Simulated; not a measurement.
# TiO: properties at the relaxed cell, part 3 of 4

Aim: for TiO, see how the gap depends on the functional.

DFT PBE, scalar-relativistic, plane waves, PAW. The steps go on from the part before. Steps at another level of theory say so in their titles or inputs.

## Step 4: The same geometry with PBE+U

Input file input.yaml:

```yaml
crystal:
  lattice:
    - [5.0176385912, 0.0, 0.0]
    - [-2.5088192956, 4.345402487, 0.0]
    - [0.0, 0.0, 2.8742045076]
  atoms:
    - { symbol: Ti, position: [0.6666666667, 0.3333333333, 0.5], spin: 1.0 }
    - { symbol: Ti, position: [0.3333333333, 0.6666666667, 0.5], spin: 1.0 }
    - { symbol: Ti, position: [0.0, 0.0, 0.0], spin: 1.0 }
    - { symbol: O, position: [0.6065794388, 0.6065794388, 0.0] }
    - { symbol: O, position: [0.3934205612, 0.0, 0.0] }
    - { symbol: O, position: [0.0, 0.3934205612, 0.0] }
basis:
  ecutwfc: 420
kpoints:
  mp_grid: { grid: [12, 12, 12] }
hamiltonian:
  xc: pbe
  hubbard: { sites: [{ species: Ti, l: d, u_eff: 4.0 }] }
scf:
  occupations: { method: gaussian, width: 0.1 }
  n_extra_bands: 15
output:
  forces: true
  stress: true
  eigenvalues: true
  populations: true
  dos: { projected: true, de: 0.02, nscf_kmesh: { grid: [18, 18, 18] } }
  bader: false
  write_density: true
  write_potential: true
  elf: true
  volumetric_format: npy
magnetization:
  spin_polarized: true
```

Started as:

```
dft run input.yaml --threads 1 --pin off --max-ram 2560MiB --backend cpu --events-out ev --progress --plain --runs-dir out
```

Standard output:

```text
Warning: RAYON_NUM_THREADS=1 ignored (pool sized by the plan → 1); use --threads N
Ti: projections on atomic orbitals take those of the free atom [Ne] 3s2 3p6 3d2 4s2, of charge +0.00 (hamiltonian.pseudopotentials.projection_atoms); the dataset's partial waves leave at most 4.1e-7 of an orbital's norm unspanned inside its sphere
O: projections on atomic orbitals take those of the free atom [He] 2s2 2p4, of charge +0.00 (hamiltonian.pseudopotentials.projection_atoms); the dataset's partial waves leave at most 1.9e-8 of an orbital's norm unspanned inside its sphere
scf.n_extra_bands = 15 over 27 filled bands (N_el = 54.0): the run solves 42 bands
Engine: dft, x86_64-unknown-linux-gnu
Pseudopotentials: kind: paw
Pseudopotential: Ti, paw, valence charge 12, recommended cutoff 420 eV (normal), Ti.paw
Pseudopotential: O, paw, valence charge 6, recommended cutoff 420 eV (normal), O.paw
Functional definition: PBE
  parameter kappa = 0.804
  parameter beta = 0.06672455060314922
  exchange = pbe_x(kappa = kappa, mu = beta*pi^2/3)
  correlation = pbe_c(beta = beta)
Crystal: 6 atoms, lattice volume = 62.668 Å³
Basis set: ecut = 420 eV, 1263 PW (Γ), exchange–correlation on 72×72×40 points (8 copies of the dense FFT grid, shifted against one another)
Bands: 42, of which v1, the nominal top of the filled ones, is band 27 counted from 1 (26 counted from 0)
Symmetry: 12 space group operations
Space group: P-62m (ITA 189), of the structure as read, at distance tolerance 4.0e-5 Å
Magnetic group: BNS 189.221 (UNI 1451), of the structure as read, at distance tolerance 4.0e-5 Å
k-points: 133 of 1728 (time reversal used)
Non-local potential: Ti, projectors of the file, l = 0: 3, l = 1: 2, l = 2: 3, l = 3: 1
Non-local potential: O, projectors of the file, l = 0: 2, l = 1: 2, l = 2: 1
PAW form: soft (Blöchl's): semilocal exchange-correlation on the pseudo side does not see the compensation charge
PAW one-centre angular grid: Ti, 590 points (default); XC on 64 Gauss nodes
PAW one-centre angular grid: O, 110 points (default); XC on 64 Gauss nodes
Initial density: superposition of atomic densities (chi_scale 0.1, normalization cell, long waves kept (reshape's long-wave potential 0.02 eV rms))
Starting moments: Σ|m| = 3 μB on 3 of 6 sites
Initial wavefunctions: pseudopotential atomic-orbital guess
Functional: x = pbe(κ = 0.804, μ = 0.2195149727645171), c = pbe(β = 0.06672455060314922)
SCF iter   1: F=—  HF=-9196.762478 eV  |F-HF|=—  |Δ(HF+E_count)|=         —  Δρ=6.18e-2 (↑6.18e-2 ↓5.67e-2)  dr2=9.49e0  dr2_m=8.36e-1  M=1.201 μB ∫|m|=1.687 μB  β_m=0.30  ethr=3.10e-3  ⟨swp⟩=5.5  Hψ=38531  notcnv=0
preconditioner: auto → Kerker (q_TF=auto, 2.661 Å⁻¹)  [metal: Δε(μ)=0.002 eV  Ē_g=11.104 eV  σ=0.100 eV  W_gap=0.01  n_scr=26 (ndim 8)  ℏωp=25.7 eV  f_vac=0.000  D(μ)=5.02/eV (n_scr^D=56)]
spin=Collinear: Kerker preconditioning applied to the charge; magnetization (m = ρ↑ − ρ↓) channel mixes plain (no charge-response kernel on spin).
SCF iter   2: F=—  HF=-9196.732328 eV  |F-HF|=—  |Δ(HF+E_count)|=   3.01e-2  Δρ=4.01e-2 (↑3.63e-2 ↓4.01e-2)  dr2=7.36e-1  dr2_m=6.08e-1  M=0.827 μB ∫|m|=1.225 μB  β_m=0.30  ethr=3.10e-3  ⟨swp⟩=2.0  Hψ=15633  notcnv=0  defer=1814
SCF iter   3: F=—  HF=-9197.092391 eV  |F-HF|=—  |Δ(HF+E_count)|=   3.60e-1  Δρ=3.16e-2 (↑2.95e-2 ↓3.16e-2)  dr2=4.45e-1  dr2_m=4.22e-1  M=0.607 μB ∫|m|=0.956 μB  β_m=0.30  ethr=1.36e-3  ⟨swp⟩=2.1  Hψ=12992  notcnv=0  defer=1857
SCF iter   4: F=—  HF=-9197.330903 eV  |F-HF|=—  |Δ(HF+E_count)|=   2.39e-1  Δρ=2.50e-2 (↑2.50e-2 ↓2.25e-2)  dr2=9.75e-2  dr2_m=3.07e-1  M=0.387 μB ∫|m|=0.709 μB  β_m=0.30  ethr=8.24e-4  ⟨swp⟩=2.5  Hψ=15750  notcnv=0  defer=1857
SCF iter   5: F=—  HF=-9197.474392 eV  |F-HF|=—  |Δ(HF+E_count)|=   1.43e-1  Δρ=1.90e-2 (↑1.90e-2 ↓1.90e-2)  dr2=5.81e-2  dr2_m=1.99e-1  M=0.278 μB ∫|m|=0.562 μB  β_m=0.30  ethr=1.81e-4  ⟨swp⟩=2.6  Hψ=17622  notcnv=0  defer=1945
SCF iter   6: F=—  HF=-9197.578728 eV  |F-HF|=—  |Δ(HF+E_count)|=   1.04e-1  Δρ=1.52e-2 (↑1.51e-2 ↓1.52e-2)  dr2=2.29e-2  dr2_m=1.28e-1  M=0.203 μB ∫|m|=0.447 μB  β_m=0.30  ethr=1.08e-4  ⟨swp⟩=1.9  Hψ=13035  notcnv=0  defer=1924
SCF iter   7: F=—  HF=-9197.653261 eV  |F-HF|=—  |Δ(HF+E_count)|=   7.45e-2  Δρ=1.30e-2 (↑1.30e-2 ↓1.25e-2)  dr2=1.13e-1  dr2_m=7.94e-2  M=0.155 μB ∫|m|=0.369 μB  β_m=0.30  ethr=4.24e-5  ⟨swp⟩=2.4  Hψ=16694  notcnv=0  defer=1912
Mixer restart at iter 7: flushing history
spin-set hold released at iteration 7 (site moments contracting): the magnetisation degrees of freedom join the quasi-Newton model from the next iteration; the mixer history was flushed
SCF iter   8: F=—  HF=-9197.680994 eV  |F-HF|=—  |Δ(HF+E_count)|=   2.77e-2  Δρ=9.39e-3 (↑9.27e-3 ↓9.39e-3)  dr2=4.80e-4  dr2_m=4.98e-2  M=0.123 μB ∫|m|=0.301 μB  β_m=0.53  ethr=4.24e-5  ⟨swp⟩=2.1  Hψ=15699  notcnv=0  defer=1885
SCF iter   9: F=—  HF=-9197.725628 eV  |F-HF|=—  |Δ(HF+E_count)|=   4.46e-2  Δρ=5.78e-3 (↑5.44e-3 ↓5.78e-3)  dr2=1.43e-3  dr2_m=1.76e-2  M=0.080 μB ∫|m|=0.205 μB  β_m=0.76  ethr=8.88e-7  ⟨swp⟩=2.4  Hψ=18132  notcnv=0  defer=1873
[... 13 lines left out ...]
SCF 1 converged in 22 iterations: F = -9197.752142 eV  dr2 = 5.12e-8
Following the negative reading down, search 1: the free energy F (with its fill's electron-count term) along its direction. At the converged state itself: F - F(close) = +3.638e-12 eV
  point 1 (+, 4.0e-4 eV away): F - F(close) = -4.296e-5 eV
  point 2 (+, 1.6e-3 eV away): F - F(close) = -1.682e-4 eV
  point 3 (+, 6.4e-3 eV away): F - F(close) = -6.575e-4 eV
  point 4 (+, 2.6e-2 eV away): F - F(close) = -2.494e-3 eV
  point 5 (+, 1.0e-1 eV away): F - F(close) = -8.578e-3 eV
  point 6 (+, 4.1e-1 eV away): F - F(close) = -2.287e-2 eV
  point 7 (+, 1.6e0 eV away): F - F(close) = +8.565e-3 eV
  point 8 (-, 2.6e-2 eV away): F - F(close) = -2.478e-3 eV
  point 9 (-, 1.0e-1 eV away): F - F(close) = -8.638e-3 eV
  point 10 (-, 4.1e-1 eV away): F - F(close) = -2.389e-2 eV
  point 11 (-, 1.6e0 eV away): F - F(close) = -5.246e-4 eV
Initial density: handed on by an earlier stage of this run
Starting moments: Σ|m| = 3 μB on 3 of 6 sites; this step starts from the density that it was given
Initial wavefunctions: those handed on with the density
[... 2 lines left out ...]
preconditioner: auto → Kerker (q_TF=auto, 2.661 Å⁻¹)  [metal: Δε(μ)=0.018 eV  Ē_g=11.547 eV  σ=0.100 eV  W_gap=0.10  n_scr=26 (ndim 8)  ℏωp=25.7 eV  f_vac=0.000  D(μ)=0.36/eV (n_scr^D=0)]
spin=Collinear: Kerker preconditioning applied to the charge; magnetization (m = ρ↑ − ρ↓) channel mixes plain (no charge-response kernel on spin).
[... 7 lines left out ...]
SCF iter   9: F=—  HF=-9197.798509 eV  |F-HF|=—  |Δ(HF+E_count)|=   1.26e-4  Δρ=4.89e-4 (↑4.89e-4 ↓1.72e-4)  dr2=2.40e-4  dr2_m=3.05e-5  M=0.120 μB ∫|m|=1.950 μB  β_m=0.91  ethr=7.81e-8  ⟨swp⟩=2.4  Hψ=18774  notcnv=0  defer=166
SCF iter  10: F=—  HF=-9197.798747 eV  |F-HF|=—  |Δ(HF+E_count)|=   2.38e-4  Δρ=1.34e-4 (↑1.34e-4 ↓1.03e-4)  dr2=3.16e-5  dr2_m=1.79e-6  M=0.117 μB ∫|m|=1.879 μB  β_m=0.95  ethr=7.81e-8  ⟨swp⟩=2.5  Hψ=16718  notcnv=0  defer=168
SCF iter  11: F=—  HF=-9197.798758 eV  |F-HF|=—  |Δ(HF+E_count)|=   1.05e-5  Δρ=5.44e-5 (↑3.70e-5 ↓5.44e-5)  dr2=2.67e-6  dr2_m=8.25e-7  M=0.118 μB ∫|m|=1.894 μB  β_m=0.98  ethr=5.85e-8  ⟨swp⟩=2.0  Hψ=16707  notcnv=0  defer=192
SCF iter  12: F=—  HF=-9197.798754 eV  |F-HF|=—  |Δ(HF+E_count)|=   3.70e-6  Δρ=6.12e-5 (↑6.12e-5 ↓3.39e-5)  dr2=5.60e-6  dr2_m=5.54e-7  M=0.117 μB ∫|m|=1.874 μB  β_m=0.98  ethr=4.95e-9  ⟨swp⟩=2.5  Hψ=17077  notcnv=0  defer=205
SCF iter  13: F=—  HF=-9197.798762 eV  |F-HF|=—  |Δ(HF+E_count)|=   8.48e-6  Δρ=1.72e-5 (↑1.72e-5 ↓6.82e-6)  dr2=2.41e-7  dr2_m=5.61e-8  M=0.118 μB ∫|m|=1.888 μB  β_m=0.99  ethr=4.95e-9  ⟨swp⟩=2.2  Hψ=16580  notcnv=0  defer=192
iter 14 did not close the SCF: its close was put off for a magnetic moment that had not settled (scf_convergence_deferred on its scf_iter line)
SCF iter  14: F=-9197.798763 eV  HF=-9197.798763 eV  |F-HF|=2.38e-8  |Δ(HF+E_count)|=   2.77e-7  Δρ=9.35e-6 (↑9.35e-6 ↓5.81e-6)  dr2=6.91e-8  dr2_m=2.28e-8  M=0.118 μB ∫|m|=1.884 μB  β_m=0.99  ethr=1.85e-10  ⟨swp⟩=11.3  Hψ=63542  notcnv=0
iter 15 did not close the SCF: its close was put off for a magnetic moment that had not settled (scf_convergence_deferred on its scf_iter line)
SCF iter  15: F=-9197.798763 eV  HF=-9197.798763 eV  |F-HF|=5.33e-8  |Δ(HF+E_count)|=   3.20e-7  Δρ=5.24e-6 (↑5.24e-6 ↓4.03e-6)  dr2=7.16e-8  dr2_m=3.52e-9  M=0.118 μB ∫|m|=1.884 μB  β_m=1.00  ethr=1.28e-10  ⟨swp⟩=5.4  Hψ=51484  notcnv=0
SCF iter  16: F=-9197.798763 eV  HF=-9197.798763 eV  |F-HF|=4.94e-9  |Δ(HF+E_count)|=   5.26e-8  Δρ=1.71e-6 (↑1.58e-6 ↓1.71e-6)  dr2=6.21e-9  dr2_m=2.22e-10  M=0.118 μB ∫|m|=1.885 μB  ethr=1.28e-10  ⟨swp⟩=5.6  Hψ=54022  notcnv=0
SCF 2 converged in 16 iterations: F = -9197.798763 eV  dr2 = 6.21e-9
Step cancelled. What follows is not a result of the run: it is the report of the last solve that finished, which converged after 16 SCF iterations.
Magnetization: 0.1177 μB (27.0588 up, 26.9412 down)
Absolute magnetization: 1.8854 μB (∫|ρ↑−ρ↓|, with the PAW one-centre terms)
Spin contamination: 0.6387 ħ² per cell (⟨S²⟩ above its minimum at these occupations)
Per-site moments (μB) at R_I (Å): [(0.3679587009505538, 0.8701019961663639), (0.36795870095055366, 0.8701019961663636), (-0.4777182903775262, 0.8142924035611716), (-0.0022639982783941534, 0.8142924035611716), (-0.0022639982783940736, 0.8142924035611717), (-0.0022639982783942084, 0.8142924035611716)]
Free energy (F): -9197.798763 eV
Harris-Foulkes:  -9197.798763 eV  (|F-HF|=4.94e-9)
Internal energy: -9197.796159 eV  (E = F + TS)
E sigma→0 (E₀):  -9197.797461 eV
Entropy (-TS):   -0.002604 eV (-0.434 meV/atom)
Fermi energy:    16.117999 eV
--- Per-component energies (eV) ---
  E_band       = -368.552273
  E_kinetic    = 1353.970011
  E_local      = -3034.950046  (includes V_loc(G=0)·N_el)
  E_nonlocal   = 165.797288
  E_hartree    = 1207.373354
  E_xc         = -518.445447
  E_vxc        = -654.882569  (∫ρ·V_xc dr)
  E_hubbard    = 10.600673  (on-site DFT+U / exact-exchange correction)
  E_vhub       = 5.085121  (the Hubbard potential's part of the band-sum identity)
  E_paw        = -3616.794054  (= ΣΔE_a)
  E_vpaw       = -618.327863  (= ΣTr[D̂ρ^β])
  E_aug_tail   = 0.007714  (compensation charges beyond the density's cutoff)
  E_ewald      = -4765.355653
  E_smearing   = -0.002604  (= −TS)
  E_closure    = -0.000000  (closes the sum)
  Σ components = -9197.798763   (vs F -9197.798763, Δ=0.00e0)
--- Forces (eV/Å), atoms counted from 1 ---
  atom   1  Ti    -0.00000000     0.00000000     0.00000000
  atom   2  Ti     0.00000000    -0.00000000     0.00000000
  atom   3  Ti    -0.00000000     0.00000000     0.00000000
  atom   4  O     -0.02180293    -0.03776378     0.00000000
  atom   5  O      0.04360586     0.00000000     0.00000000
  atom   6  O     -0.02180293     0.03776378     0.00000000
  max |Σ_I F_I| component: 6.25e-17 eV/Å
--- Stress (GPa, compression-positive) ---
        9.783175      -0.000000       0.000000
        0.000000       9.783175       0.000000
        0.000000       0.000000       9.806183
  P = ⅓ Tr σ = 9.7908 GPa (97.908 kbar)
--- Band table (eV; the first three rows and the last of 266) ---
  k-point 0 ↑: bands = ["-42.9052", "-42.8371", "-41.8811", "-19.3496", "-19.3496", "-19.0522", "-19.0522", "-18.9724", "-18.8934", "-18.4106", "-18.4106", "-17.5243", "-5.8488", "-4.2821", "-4.2821", "6.7216", "8.5759", "8.5759", "9.4458", "9.8210", "9.8210", "10.4545", "10.4545", "10.6889", "12.2748", "14.8342", "15.6776", "15.6776", "15.9651", "16.9269", "16.9269", "17.4872", "17.4872", "17.9448", "19.0603", "19.0603", "19.1614", "19.1614", "20.2728", "20.2728", "24.1323", "24.1323"]
  k-point 1 ↑: bands = ["-42.9014", "-42.8332", "-41.8786", "-19.3417", "-19.3417", "-19.0466", "-19.0466", "-19.0123", "-18.9247", "-18.4094", "-18.4094", "-17.5501", "-5.7789", "-4.2856", "-4.2856", "6.8509", "8.5572", "8.5572", "9.4801", "9.7253", "9.7253", "10.2624", "10.4409", "10.4409", "12.6727", "15.0186", "15.6342", "15.6342", "16.0056", "16.9461", "16.9461", "17.6396", "17.6396", "18.0700", "18.8237", "18.8237", "19.2640", "19.2640", "20.1717", "20.1717", "24.2230", "24.2230"]
  k-point 2 ↑: bands = ["-42.8912", "-42.8227", "-41.8714", "-19.3204", "-19.3204", "-19.1198", "-19.0313", "-19.0313", "-19.0094", "-18.4064", "-18.4064", "-17.6204", "-5.5861", "-4.2964", "-4.2964", "7.2105", "8.4917", "8.4917", "9.2180", "9.4888", "9.4888", "9.8474", "10.4117", "10.4117", "13.3857", "15.5242", "15.5242", "15.5665", "16.1188", "17.0205", "17.0205", "17.9367", "17.9367", "18.4079", "18.5328", "18.5328", "19.2871", "19.2871", "19.9307", "19.9307", "24.4251", "24.4251"]
  k-point 132 ↓: bands = ["-42.4626", "-42.3734", "-42.3734", "-19.0069", "-19.0069", "-18.9617", "-18.7639", "-18.7639", "-18.7445", "-18.7445", "-18.6819", "-18.5975", "-4.5575", "-4.4201", "-4.4201", "7.8360", "7.8360", "8.4008", "8.4008", "8.5159", "8.7153", "9.6052", "10.5611", "10.5611", "14.5074", "14.5074", "14.9789", "17.6456", "17.6456", "18.0155", "18.0155", "18.1021", "18.3406", "18.8457", "18.8457", "19.2714", "19.7035", "19.7035", "20.0791", "20.2706", "23.9042", "23.9042"]
End of that report.
Error: SIGTERM received: cancelled by the caller after 8 completed passes of a stability check
```

Wall time 6.3 min (1 thread of Intel Xeon Platinum 8488C (Sapphire Rapids), shared host).

It was stopped at the time limit.

[end of part 3 of 4]
